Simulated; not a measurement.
# Sc7Cl10: a trial structure relaxed, part 2 of 3

Where does Sc7Cl10 go from the start given, structure listed in a database for this formula (C2/m, No. 12)?

DFT PBE, scalar-relativistic, plane waves, PAW. Earlier steps stand in the parts before.

**4. Changed: xc_grid 4, mp_grid.grid [3, 3, 1], occupations.method methfessel_paxton, occupations.width 0.05**

input.yaml

```yaml
crystal:
  lattice:
    - [10.0947915208, -1.77474877, 0.4008723805]
    - [10.0947915208, 1.77474877, 0.4008723805]
    - [0.3754257529, 0.0, 12.8977441138]
  atoms:
    - { symbol: Sc, position: [0.1881794376, 0.1881794376, 0.5343156871] }
    - { symbol: Sc, position: [0.8118205624, 0.8118205624, 0.4656843129] }
    - { symbol: Sc, position: [0.2998506474, 0.2998506474, 0.6892187789] }
    - { symbol: Sc, position: [0.7001493526, 0.7001493526, 0.3107812211] }
    - { symbol: Sc, position: [0.6665619127, 0.6665619127, 0.7498641974] }
    - { symbol: Sc, position: [0.3334380873, 0.3334380873, 0.2501358026] }
    - { symbol: Sc, position: [0.0, 0.0, 0.0] }
    - { symbol: Cl, position: [0.1074544849, 0.1074544849, 0.8749831192] }
    - { symbol: Cl, position: [0.8925455151, 0.8925455151, 0.1250168808] }
    - { symbol: Cl, position: [0.7741958454, 0.7741958454, 0.8371960207] }
    - { symbol: Cl, position: [0.2258041546, 0.2258041546, 0.1628039793] }
    - { symbol: Cl, position: [0.4506319703, 0.4506319703, 0.8921040697] }
    - { symbol: Cl, position: [0.5493680297, 0.5493680297, 0.1078959303] }
    - { symbol: Cl, position: [0.8862865606, 0.8862865606, 0.6298672802] }
    - { symbol: Cl, position: [0.4054872743, 0.4054872743, 0.3948951681] }
    - { symbol: Cl, position: [0.5945127257, 0.5945127257, 0.6051048319] }
    - { symbol: Cl, position: [0.1137134394, 0.1137134394, 0.3701327198] }
basis:
  ecutwfc: 420
  xc_grid: 4
kpoints:
  mp_grid: { grid: [3, 3, 1] }
hamiltonian:
  xc: pbe
scf:
  occupations: { method: methfessel_paxton, width: 0.05 }
output:
  forces: true
  eigenvalues: true
  stress: true
```

Command:

```console
dft run input.yaml --threads 4 --pin off --max-ram 10240MiB --backend cpu --events-out ev --progress --plain --runs-dir out
```

The program printed, shortened:

```text
Warning: RAYON_NUM_THREADS=4 ignored (pool sized by the plan → 4); use --threads N
[...]
Pseudopotentials: kind: paw
Pseudopotential: Sc, paw, valence charge 11, recommended cutoff 420 eV (normal), Sc.paw
Pseudopotential: Cl, paw, valence charge 7, recommended cutoff 420 eV (normal), Cl.paw
Functional definition: PBE
[...]
Crystal: 17 atoms, lattice volume = 461.611 Å³
[...]
  atom   4  Sc    -0.00829628     0.00000000     0.02033051
  atom   5  Sc    -0.02116090     0.00000000     0.05653578
  atom   6  Sc     0.02116090     0.00000000    -0.05653578
  atom   7  Sc     0.00000000     0.00000000     0.00000000
  atom   8  Cl     0.04171607     0.00000000    -0.04879747
[...]
--- Stress (GPa, compression-positive) ---
       -0.101273       0.000000      -0.029470
        0.000000       0.176031       0.000000
       -0.029470       0.000000      -0.050683
  P = ⅓ Tr σ = 0.0080 GPa (0.080 kbar)
--- Band table (eV) ---
[...]
```

It took 6.3 s on 4 threads of Arm Neoverse V2, shared host; peak memory 1.3 GiB.

| run | ending | energy change | pressure (GPa) | gap (eV) | force (eV/Å) | cycles | time |
| --- | --- | --- | --- | --- | --- | --- | --- |
| step 3 | converged | 0 | 0.0 | 0.00 | 0.01 | - | 11 min |
| variant | converged | +4.8 meV/atom (σ→0) | 0.0 | 0.00 | 0.06 | 26 | 6.3 s |

Changing the numerical grids, k-point mesh and smearing moves the energy by +4.8 meV/atom (σ→0 values), and the largest force goes from 0.01 to 0.06 eV/Å. More than one kind of setting changed, and this run alone doesn't tell their shares apart. These settings are too coarse to quote as the system's properties.

(Part 2 of 3 ends here.)
